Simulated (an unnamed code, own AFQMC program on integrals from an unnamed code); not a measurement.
# CH4GaO (doublet): quantum Monte Carlo beside coupled cluster as a fragment species, def2-SVP

How near does AFQMC come to the top of the ladder for CH4GaO (doublet)?

The runs use the unnamed code, Gaussian basis, and an in-house AFQMC program on its integrals; all values are calculated; def2-SVP, frozen cores.

The runs, in order: PBE (unrestricted); r2SCAN (unrestricted); CCSD(T) on UHF; PBE0 (unrestricted); B3LYP (unrestricted); wB97M-V (unrestricted); B2PLYP (unrestricted); CCSDT(Q) on UHF; CCSD(T) on UHF; CCSD(T) on UHF; PBE (unrestricted); r2SCAN (unrestricted); PBE0 (unrestricted); B3LYP (unrestricted); wB97M-V (unrestricted); B2PLYP (unrestricted); Phaseless AFQMC, CISD trial on UHF.

17 further runs of the same task are left out: 1 that didn't finish, 16 set aside as unsound or not needed.

## (1) What is computed

The geometry is a PBE0/def2-SVP stationary point (not a proven minimum). No spin-orbit coupling is included. The filled d shell of Ga may be among the frozen orbitals whatever the setting's name suggests; the logs give the count.

7 atoms, charge 0, spin multiplicity 2.

Atoms are counted from 1 here; the program's logs count them from 0.

Bond lengths: Ga1–O2 1.793 Å, Ga1–H4 1.613 Å, O2–C3 1.397 Å, C3–H5 1.108 Å, C3–H6 1.105 Å, C3–H7 1.105 Å. Angles: O2–Ga1–H4 116.0°, Ga1–O2–C3 126.3°, O2–C3–H5 113.6°, O2–C3–H6 110.5°, O2–C3–H7 110.5°, H5–C3–H6 107.4°, H5–C3–H7 107.4°, H6–C3–H7 107.2°.

## (2) PBE (unrestricted)

in.yaml reads:

```yaml
crystal:
  periodic: [false, false, false]
  atoms:
    - {symbol: Ga, position_ang: [0.438423, -0.346855, 0.815405]}
    - {symbol: O, position_ang: [0.601389, -0.246606, -0.966984]}
    - {symbol: C, position_ang: [1.684243, -0.697247, -1.725428]}
    - {symbol: H, position_ang: [1.672522, -1.025311, 1.601362]}
    - {symbol: H, position_ang: [2.497799, -1.141964, -1.117875]}
    - {symbol: H, position_ang: [1.356798, -1.464844, -2.450287]}
    - {symbol: H, position_ang: [2.123126, 0.134996, -2.305503]}
basis:
  gaussian: {orbitals: def2-SVP}
magnetization: {spin_polarized: true, initial_magnetization: 1}
hamiltonian: {xc: {name: PBE}}
output: {orbitals: {seedname: orbitals}}
```

Command:

```console
> dft run in.yaml --threads 1 --pin off --events-out ev --progress --plain --max-ram 5632MiB --backend cpu
```

The log of the run:

```text
Functional definition: PBE
  name "PBE"
  cite "Perdew, Burke & Ernzerhof, Phys. Rev. Lett. 77, 3865 (1996) doi:10.1103/PhysRevLett.77.3865"
  parent pbe
  parameter kappa = 0.804
  parameter beta = 0.06672455060314922
  exchange = pbe_x(kappa = kappa, mu = beta*pi^2/3)
  correlation = pbe_c(beta = beta)
888 factors; their error is unknown
mean field evaluation 1: about -55497.1700 eV, gradient 4.5e1 eV
mean field evaluation 2: about -55383.5294 eV, gradient 1.4e2 eV
mean field evaluation 4: about -55504.8396 eV, gradient 1.4e1 eV
mean field evaluation 8: about -55505.4817 eV, gradient 2.1e-1 eV
mean field evaluation 16: about -55505.4438 eV, gradient 9.3e-5 eV
mean field -55505.44384180 eV, -2039.7874382451 hartree, gradient 3.2e-5 eV, S^2 0.753315; 0 other end points of the search recorded, 0 dependent functions left out
reference -55505.44387661 eV, -2039.7874395241 hartree; 25, 24 occupied and 55, 56 virtual orbitals, 888 factors
Total energy: -55505.44387661 eV, -2039.7874395241 hartree
```

Run time: 2 s. Hardware: 1 thread of AMD EPYC 7R13 (Zen 3), shared host; peak memory 2.5 GiB.

From the report: ⟨S²⟩ of the determinant 0.753 (pure doublet: 0.75).

## (3) r2SCAN (unrestricted)

in.yaml: that of step 2 with these lines changed.

```diff
@@ -13,3 +13,2 @@
 magnetization: {spin_polarized: true, initial_magnetization: 1}
-hamiltonian: {xc: {name: PBE}}
-output: {orbitals: {seedname: orbitals}}
+hamiltonian: {xc: {name: r2SCAN}}
```

Launched as before.

The log of the run:

```text
Functional definition: r2SCAN
  name "r2SCAN"
  cite "Furness, Kaplan, Ning, Perdew & Sun, J. Phys. Chem. Lett. 11, 8208 (2020) doi:10.1021/acs.jpclett.0c02405"
  cite "Furness, Kaplan, Ning, Perdew & Sun, J. Phys. Chem. Lett. 11, 9248 (2020) doi:10.1021/acs.jpclett.0c03077"
  parent r2scan
  parameter k0 = 0.174
  parameter k1 = 0.065
  parameter a1 = 4.9479
  exchange = r2scan_x(k0 = k0, k1 = k1, a1 = a1)
  correlation = r2scan_c
888 factors; their error is unknown
mean field evaluation 1: about -55508.5660 eV, gradient 4.0e1 eV
mean field evaluation 2: about -55420.0670 eV, gradient 1.2e2 eV
mean field evaluation 4: about -55514.8995 eV, gradient 1.0e1 eV
mean field evaluation 8: about -55515.2626 eV, gradient 1.8e-1 eV
mean field evaluation 16: about -55515.2243 eV, gradient 1.6e-4 eV
mean field -55515.22428555 eV, -2040.1468629234 hartree, gradient 2.3e-5 eV, S^2 0.756859; 0 other end points of the search recorded, 0 dependent functions left out
reference -55515.22429895 eV, -2040.1468634159 hartree; 25, 24 occupied and 55, 56 virtual orbitals, 888 factors
Total energy: -55515.22429895 eV, -2040.1468634159 hartree
```

Wall time 4.2 s (1 thread of AMD EPYC 7R13 (Zen 3), shared host); peak memory 2.5 GiB.

From the report: ⟨S²⟩ of the determinant 0.757 (pure doublet: 0.75).

## (4) CCSD(T) on UHF

in.yaml: that of step 3 with these lines changed.

```diff
@@ -13,2 +13,2 @@
 magnetization: {spin_polarized: true, initial_magnetization: 1}
-hamiltonian: {xc: {name: r2SCAN}}
+correlation: {method: ccsd_t, electrons: outside_noble_gas, hamiltonian_folder: ham}
```

Command:

```console
> dft run in.yaml --threads 1 --pin off --events-out ev --progress --plain --max-ram 16896MiB --backend cuda --devices 0, --max-vram 18GiB
```

The log of the run:

```text
Functional definition: HF
  name "HF"
  cite "Fock, Z. Phys. 61, 126 (1930) doi:10.1007/BF01340294"
  parent pbe
  exchange = exact_x
  correlation = 0
805 factors; integrals over basis functions are off by at most 8.0e-4 eV
mean field evaluation 1: about -55452.3177 eV, gradient 2.4e1 eV
mean field evaluation 2: about -55452.3212 eV, gradient 2.4e1 eV
mean field evaluation 4: about -55455.2408 eV, gradient 2.5e0 eV
mean field evaluation 8: about -55455.3373 eV, gradient 2.2e-1 eV
mean field evaluation 16: about -55455.3197 eV, gradient 7.5e-1 eV
mean field evaluation 32: about -55452.2932 eV, gradient 1.5e-2 eV
mean field -55455.33890614 eV, -2037.9461158219 hartree, gradient 2.1e-6 eV, S^2 0.759126; 1 other end points of the search recorded, 0 dependent functions left out
determinant -55455.33890614 eV, -2037.9461158219 hartree, with singles and doubles -55466.49337820 eV, -2038.3560351093 hartree
determinant -55452.29323505 eV, -2037.8341894739 hartree, with singles and doubles -55463.49392548 eV, -2038.2458072549 hartree
16 core orbitals not correlated, not the lowest: weight in the atoms' cores, before any rotation towards them, 0.835 or more for the frozen orbitals, at most 0.166 for the correlated occupied ones
reference -55455.33890614 eV, -2037.9461158219 hartree; 9, 8 occupied and 55, 56 virtual orbitals, 805 factors
second order -10.34976868 eV of doubles, -0.00000000 eV of singles
cycle   1  -11.15481933 eV  change   -3.5e-4 eV  update   1.1e-3
cycle   2  -11.15475699 eV  change    6.2e-5 eV  update   7.3e-4
cycle   3  -11.15441113 eV  change    3.5e-4 eV  update   3.7e-4
cycle   4  -11.15473623 eV  change   -3.3e-4 eV  update   1.1e-4
cycle   5  -11.15485420 eV  change   -1.2e-4 eV  update   3.9e-5
cycle   6  -11.15490076 eV  change   -4.7e-5 eV  update   2.2e-5
cycle   7  -11.15487817 eV  change    2.3e-5 eV  update   9.8e-6
cycle   8  -11.15486408 eV  change    1.4e-5 eV  update   3.1e-6
perturbative correction -0.28958256 eV, -0.0106419630 hartree
Total energy: -55466.78335278 eV, -2038.3666914786 hartree
```

Run time: 7.5 s. Hardware: 1 × NVIDIA H100 80GB HBM3 with 1 thread of AMD EPYC 7R13 (Zen 3), shared host; peak host memory 2.5 GiB.

From the report: ⟨S²⟩ of the determinant 0.759 (pure doublet: 0.75); correlation -11.4444 eV; T1 0.018; largest double amplitude 0.03.

This run also writes the integrals to the folder ham.

## (5) PBE0 (unrestricted)

in.yaml: that of step 4 with these lines changed.

```diff
@@ -13,2 +13,3 @@
 magnetization: {spin_polarized: true, initial_magnetization: 1}
-correlation: {method: ccsd_t, electrons: outside_noble_gas, hamiltonian_folder: ham}
+hamiltonian: {xc: {name: PBE0}}
+output: {orbitals: {seedname: orbitals}}
```

Command:

```console
> dft run in.yaml --threads 1 --pin off --events-out ev --progress --plain --max-ram 5632MiB --backend cpu
```

The log of the run:

```text
Functional definition: PBE0
  name "PBE0"
  cite "Adamo & Barone, J. Chem. Phys. 110, 6158 (1999) doi:10.1063/1.478522"
  cite "Perdew, Burke & Ernzerhof, Phys. Rev. Lett. 77, 3865 (1996) doi:10.1103/PhysRevLett.77.3865"
  parent pbe
  parameter a = 0.25
  parameter kappa = 0.804
  parameter beta = 0.06672455060314922
  exchange = (1 - a)*pbe_x(kappa = kappa, mu = beta*pi^2/3) + a*exact_x
  correlation = pbe_c(beta = beta)
805 factors; integrals over basis functions are off by at most 8.0e-4 eV
mean field evaluation 1: about -55501.2273 eV, gradient 3.6e1 eV
mean field evaluation 2: about -55447.2284 eV, gradient 1.0e2 eV
mean field evaluation 4: about -55506.4306 eV, gradient 6.4e0 eV
mean field evaluation 8: about -55506.7000 eV, gradient 2.4e-1 eV
mean field evaluation 16: about -55506.7003 eV, gradient 2.5e-4 eV
mean field -55506.70029692 eV, -2039.8336121191 hartree, gradient 4.2e-5 eV, S^2 0.754511; 0 other end points of the search recorded, 0 dependent functions left out
reference -55506.70032356 eV, -2039.8336130979 hartree; 25, 24 occupied and 55, 56 virtual orbitals, 805 factors
Total energy: -55506.70032356 eV, -2039.8336130979 hartree
```

Run time: 2.7 s. Hardware: 1 thread of AMD EPYC 7R13 (Zen 3), shared host; peak memory 2.5 GiB.

From the report: ⟨S²⟩ of the determinant 0.755 (pure doublet: 0.75).

## (6) B3LYP (unrestricted)

in.yaml: that of step 5 with these lines changed.

```diff
@@ -13,3 +13,2 @@
 magnetization: {spin_polarized: true, initial_magnetization: 1}
-hamiltonian: {xc: {name: PBE0}}
-output: {orbitals: {seedname: orbitals}}
+hamiltonian: {xc: {name: B3LYP}}
```

Launched as before.

The log of the run:

```text
Functional definition: B3LYP
  name "B3LYP"
  cite "Stephens, Devlin, Chabalowski & Frisch, J. Phys. Chem. 98, 11623 (1994) doi:10.1021/j100096a001"
  cite "Becke, Phys. Rev. A 38, 3098 (1988) doi:10.1103/PhysRevA.38.3098"
  cite "Lee, Yang & Parr, Phys. Rev. B 37, 785 (1988) doi:10.1103/PhysRevB.37.785"
  cite "Vosko, Wilk & Nusair, Can. J. Phys. 58, 1200 (1980) doi:10.1139/p80-159"
  parameter a0 = 0.2
  parameter ax = 0.72
  parameter ac = 0.81
  exchange = (1 - a0 - ax)*slater_x + ax*b88_x + a0*exact_x
  correlation = (1 - ac)*vwn_rpa_c + ac*lyp_c
805 factors; integrals over basis functions are off by at most 8.0e-4 eV
mean field evaluation 1: about -55512.0706 eV, gradient 3.9e1 eV
mean field evaluation 2: about -55439.7384 eV, gradient 1.2e2 eV
mean field evaluation 4: about -55518.2611 eV, gradient 8.2e0 eV
mean field evaluation 8: about -55518.5955 eV, gradient 1.8e-1 eV
mean field evaluation 16: about -55518.5957 eV, gradient 8.4e-5 eV
mean field -55518.59567799 eV, -2040.2707593105 hartree, gradient 8.5e-5 eV, S^2 0.753873; 0 other end points of the search recorded, 0 dependent functions left out
reference -55518.59589421 eV, -2040.2707672562 hartree; 25, 24 occupied and 55, 56 virtual orbitals, 805 factors
Total energy: -55518.59589421 eV, -2040.2707672562 hartree
```

It took 2.6 s on 1 thread of AMD EPYC 7R13 (Zen 3), shared host; peak memory 2.5 GiB.

From the report: ⟨S²⟩ of the determinant 0.754 (pure doublet: 0.75).

## (7) wB97M-V (unrestricted)

in.yaml: that of step 6 with these lines changed.

```diff
@@ -13,2 +13,3 @@
 magnetization: {spin_polarized: true, initial_magnetization: 1}
-hamiltonian: {xc: {name: B3LYP}}
+hamiltonian: {xc: {name: wB97M-V}}
+output: {orbitals: {seedname: orbitals}}
```

The command is unchanged.

The log of the run:

```text
Functional definition: wB97M-V
  name "wB97M-V"
  cite "Mardirossian & Head-Gordon, J. Chem. Phys. 144, 214110 (2016) doi:10.1063/1.4952647"
  cite "Becke, J. Chem. Phys. 107, 8554 (1997) doi:10.1063/1.475007"
  cite "Vydrov & Van Voorhis, J. Chem. Phys. 133, 244103 (2010) doi:10.1063/1.3521275"
  # Of w^i u^j: cxij and so on, Table III.
  parameter omega = 0.3/bohr
  parameter cx = 0.15
  parameter cx01 = 1.007
  parameter cx10 = 0.259
  parameter css00 = 0.443
  parameter css04 = -1.437
  parameter css10 = -4.535
  parameter css20 = -3.390
  parameter css43 = 4.278
  parameter cos00 = 1.000
  parameter cos10 = 1.358
  parameter cos20 = 2.924
  parameter cos21 = -8.812
  parameter cos60 = -1.390
  parameter cos61 = 9.142
  parameter b = 6.0
  parameter c = 0.01
  gx(w, u) = 1 - cx + cx01*u + cx10*w
  gss(w, u) = css00 + css04*u^4 + css10*w + css20*w^2 + css43*w^4*u^3
  gos(w, u) = cos00 + cos10*w + (cos20 + cos21*u)*w^2 + (cos60 + cos61*u)*w^6
  exchange = spin_sum(e_x_unif_sr(omega)*gx(b97_w, b97_u_x)) + cx*exact_x_sr(omega) + exact_x_lr(omega)
  correlation = spin_sum(e_c_pw_mod_same_spin*gss(b97_w, b97_u_same))
      + integral(e_c_pw_mod_opposite_spin*gos(b97_w_opposite, b97_u_opposite)) + vv10(b, c)
805 factors; integrals over basis functions are off by at most 8.0e-4 eV
212 factors; integrals over basis functions are off by at most 8.4e-6 eV
mean field evaluation 1: about -55508.5023 eV, gradient 3.2e1 eV
mean field evaluation 2: about -55505.0167 eV, gradient 4.6e1 eV
mean field evaluation 4: about -55512.7451 eV, gradient 1.6e0 eV
mean field evaluation 8: about -55512.8332 eV, gradient 2.0e-1 eV
mean field evaluation 16: about -55512.8342 eV, gradient 3.4e-4 eV
mean field -55512.83417215 eV, -2040.0590278759 hartree, gradient 4.6e-5 eV, S^2 0.753586; 0 other end points of the search recorded, 0 dependent functions left out
reference -55512.83421291 eV, -2040.0590293738 hartree; 25, 24 occupied and 55, 56 virtual orbitals, 805 factors
Total energy: -55512.83421291 eV, -2040.0590293738 hartree
```

It took 10 s on 1 thread of AMD EPYC 7R13 (Zen 3), shared host; peak memory 2.5 GiB.

From the report: ⟨S²⟩ of the determinant 0.754 (pure doublet: 0.75).

## (8) B2PLYP (unrestricted)

in.yaml: that of step 7 with these lines changed.

```diff
@@ -13,3 +13,3 @@
 magnetization: {spin_polarized: true, initial_magnetization: 1}
-hamiltonian: {xc: {name: wB97M-V}}
-output: {orbitals: {seedname: orbitals}}
+hamiltonian: {xc: {name: B2PLYP}}
+correlation: {electrons: outside_noble_gas}
```

The command is unchanged.

The log of the run:

```text
Functional definition: B2PLYP
  name "B2PLYP"
  cite "Grimme, J. Chem. Phys. 124, 034108 (2006) doi:10.1063/1.2148954"
  cite "Becke, Phys. Rev. A 38, 3098 (1988) doi:10.1103/PhysRevA.38.3098"
  cite "Lee, Yang & Parr, Phys. Rev. B 37, 785 (1988) doi:10.1103/PhysRevB.37.785"
  parameter a = 0.53
  parameter c = 0.27
  exchange = (1 - a)*b88_x + a*exact_x
  correlation = (1 - c)*lyp_c + c*(mp2_os + mp2_ss)
805 factors; integrals over basis functions are off by at most 8.0e-4 eV
mean field evaluation 1: about -55495.1862 eV, gradient 3.0e1 eV
mean field evaluation 2: about -55495.1900 eV, gradient 3.0e1 eV
mean field evaluation 4: about -55499.1114 eV, gradient 3.9e0 eV
mean field evaluation 8: about -55499.1857 eV, gradient 3.0e-1 eV
mean field evaluation 16: about -55499.1871 eV, gradient 6.0e-4 eV
mean field -55499.18707734 eV, -2039.5575063921 hartree, gradient 5.9e-6 eV, S^2 0.756609; 0 other end points of the search recorded, 0 dependent functions left out
16 core orbitals not correlated, not the lowest: weight in the atoms' cores, before any rotation towards them, 0.894 or more for the frozen orbitals, at most 0.098 for the correlated occupied ones
reference -55499.18721537 eV, -2039.5575114647 hartree; 9, 8 occupied and 55, 56 virtual orbitals, 805 factors
second order -12.80925455 eV of doubles, -0.00000000 eV of singles
Total energy: -55502.64571410 eV, -2039.6846089487 hartree
```

Wall time 3 s (1 thread of AMD EPYC 7R13 (Zen 3), shared host); peak memory 2.5 GiB.

From the report: ⟨S²⟩ of the determinant 0.757 (pure doublet: 0.75).

## (9) CCSDT(Q) on UHF

in.yaml: that of step 8 with these lines changed.

```diff
@@ -13,3 +13,2 @@
 magnetization: {spin_polarized: true, initial_magnetization: 1}
-hamiltonian: {xc: {name: B2PLYP}}
-correlation: {electrons: outside_noble_gas}
+correlation: {method: ccsdt_q, electrons: outside_noble_gas}
```

Command:

```console
> dft run in.yaml --threads 1 --pin off --events-out ev --progress --plain --max-ram 16896MiB --backend cuda --devices 0, --max-vram 18GiB
```

The log of the run:

```text
Functional definition: HF
  name "HF"
  cite "Fock, Z. Phys. 61, 126 (1930) doi:10.1007/BF01340294"
  parent pbe
  exchange = exact_x
  correlation = 0
1450 factors; integrals over basis functions are off by at most 1.8e-7 eV
mean field evaluation 1: about -55452.2631 eV, gradient 2.4e1 eV
mean field evaluation 2: about -55452.3203 eV, gradient 2.4e1 eV
mean field evaluation 4: about -55455.2377 eV, gradient 2.5e0 eV
mean field evaluation 8: about -55455.3375 eV, gradient 2.2e-1 eV
mean field evaluation 16: about -55452.2625 eV, gradient 2.4e1 eV
mean field evaluation 32: about -55452.2929 eV, gradient 1.2e-1 eV
mean field evaluation 64: about -55452.2935 eV, gradient 5.2e-4 eV
mean field -55455.33915453 eV, -2037.9461249502 hartree, gradient 2.9e-6 eV, S^2 0.759126; 1 other end points of the search recorded, 0 dependent functions left out
determinant -55455.33915453 eV, -2037.9461249502 hartree, with singles and doubles -55466.49362682 eV, -2038.3560442461 hartree
determinant -55452.29350424 eV, -2037.8341993664 hartree, with singles and doubles -55463.49419526 eV, -2038.2458171691 hartree
16 core orbitals not correlated, not the lowest: weight in the atoms' cores, before any rotation towards them, 0.835 or more for the frozen orbitals, at most 0.166 for the correlated occupied ones
reference -55455.33915453 eV, -2037.9461249502 hartree; 9, 8 occupied and 55, 56 virtual orbitals, 1450 factors
second order -10.34980228 eV of doubles, -0.00000000 eV of singles
cycle   1  -10.71932522 eV  change   -3.7e-1 eV  update   1.0e-1
cycle   2  -11.16238750 eV  change   -4.4e-1 eV  update   5.3e-2
cycle   3  -11.47321354 eV  change   -3.1e-1 eV  update   2.9e-2
cycle   4  -11.47921858 eV  change   -6.0e-3 eV  update   1.1e-2
cycle   5  -11.46225332 eV  change    1.7e-2 eV  update   7.0e-3
cycle   6  -11.46468981 eV  change   -2.4e-3 eV  update   3.2e-3
cycle   7  -11.46673403 eV  change   -2.0e-3 eV  update   1.3e-3
cycle   8  -11.46666269 eV  change    7.1e-5 eV  update   6.8e-4
cycle   9  -11.46650809 eV  change    1.5e-4 eV  update   3.6e-4
cycle  10  -11.46689197 eV  change   -3.8e-4 eV  update   2.2e-4
cycle  11  -11.46651182 eV  change    3.8e-4 eV  update   1.4e-4
cycle  12  -11.46653976 eV  change   -2.8e-5 eV  update   6.2e-5
cycle  13  -11.46658917 eV  change   -4.9e-5 eV  update   3.3e-5
cycle  14  -11.46660699 eV  change   -1.8e-5 eV  update   1.5e-5
cycle  15  -11.46661626 eV  change   -9.3e-6 eV  update   7.3e-6
cycle  16  -11.46662051 eV  change   -4.2e-6 eV  update   3.6e-6
cycle  17  -11.46661898 eV  change    1.5e-6 eV  update   1.9e-6
cycle  18  -11.46661774 eV  change    1.2e-6 eV  update   9.5e-7
perturbative correction -0.02610367 eV, -0.0009592922 hartree
Total energy: -55466.83187595 eV, -2038.3684746721 hartree
```

Wall time 41 s (1 × NVIDIA H100 80GB HBM3 with 1 thread of AMD EPYC 7R13 (Zen 3), shared host); peak host memory 2.5 GiB.

From the report: ⟨S²⟩ of the determinant 0.759 (pure doublet: 0.75); correlation -11.4927 eV; T1 0.018; largest double amplitude 0.03.

## (10) CCSD(T) on UHF

in.yaml: that of step 9 with these lines changed.

```diff
@@ -11,4 +11,4 @@
 basis:
-  gaussian: {orbitals: def2-SVP}
+  gaussian: {orbitals: def2-TZVPP}
 magnetization: {spin_polarized: true, initial_magnetization: 1}
-correlation: {method: ccsdt_q, electrons: outside_noble_gas}
+correlation: {method: ccsd_t, electrons: outside_noble_gas}
```

Launched as before.

The log of the run:

```text
Functional definition: HF
  name "HF"
  cite "Fock, Z. Phys. 61, 126 (1930) doi:10.1007/BF01340294"
  parent pbe
  exchange = exact_x
  correlation = 0
1019 factors; integrals over basis functions are off by at most 1.0e-3 eV
mean field evaluation 1: about -55462.2493 eV, gradient 2.7e1 eV
mean field evaluation 2: about -55462.2538 eV, gradient 2.7e1 eV
mean field evaluation 4: about -55465.7546 eV, gradient 3.0e0 eV
mean field evaluation 8: about -55465.8733 eV, gradient 2.6e-1 eV
mean field evaluation 16: about -55464.2362 eV, gradient 2.1e1 eV
mean field evaluation 32: about -55462.8895 eV, gradient 3.7e-2 eV
mean field evaluation 64: about -55461.6940 eV, gradient 4.3e0 eV
mean field -55465.87543354 eV, -2038.3333260618 hartree, gradient 2.3e-6 eV, S^2 0.759996; 1 other end points of the search recorded, 0 dependent functions left out
determinant -55465.87543354 eV, -2038.3333260618 hartree, with singles and doubles -55479.61393809 eV, -2038.8382067918 hartree
determinant -55462.88944432 eV, -2038.2235929820 hartree, with singles and doubles -55476.66926420 eV, -2038.7299920222 hartree
16 core orbitals not correlated, not the lowest: weight in the atoms' cores, before any rotation towards them, 0.877 or more for the frozen orbitals, at most 0.123 for the correlated occupied ones
reference -55465.87543354 eV, -2038.3333260618 hartree; 9, 8 occupied and 141, 142 virtual orbitals, 1019 factors
second order -12.96497099 eV of doubles, -0.00000000 eV of singles
cycle   1  -13.56488621 eV  change    -1.1e0 eV  update   2.6e-2
cycle   2  -13.59484663 eV  change   -3.0e-2 eV  update   6.9e-3
cycle   3  -13.59452532 eV  change    3.2e-4 eV  update   4.1e-3
cycle   4  -13.59572790 eV  change   -1.2e-3 eV  update   1.5e-3
cycle   5  -13.59617394 eV  change   -4.5e-4 eV  update   7.8e-4
cycle   6  -13.59647074 eV  change   -3.0e-4 eV  update   3.1e-4
cycle   7  -13.59649942 eV  change   -2.9e-5 eV  update   1.2e-4
cycle   8  -13.59653444 eV  change   -3.5e-5 eV  update   4.6e-5
cycle   9  -13.59652230 eV  change    1.2e-5 eV  update   2.1e-5
cycle  10  -13.59651332 eV  change    9.0e-6 eV  update   9.9e-6
perturbative correction -0.50234778 eV, -0.0184609405 hartree
Total energy: -55479.97429464 eV, -2038.8514496506 hartree
```

Run time: 15 s. Hardware: 1 × NVIDIA H100 80GB HBM3 with 1 thread of AMD EPYC 7R13 (Zen 3), shared host; peak host memory 2.5 GiB.

From the report: ⟨S²⟩ of the determinant 0.760 (pure doublet: 0.75); correlation -14.0989 eV; T1 0.016; largest double amplitude 0.03.

(Part 1 of 2 ends here.)
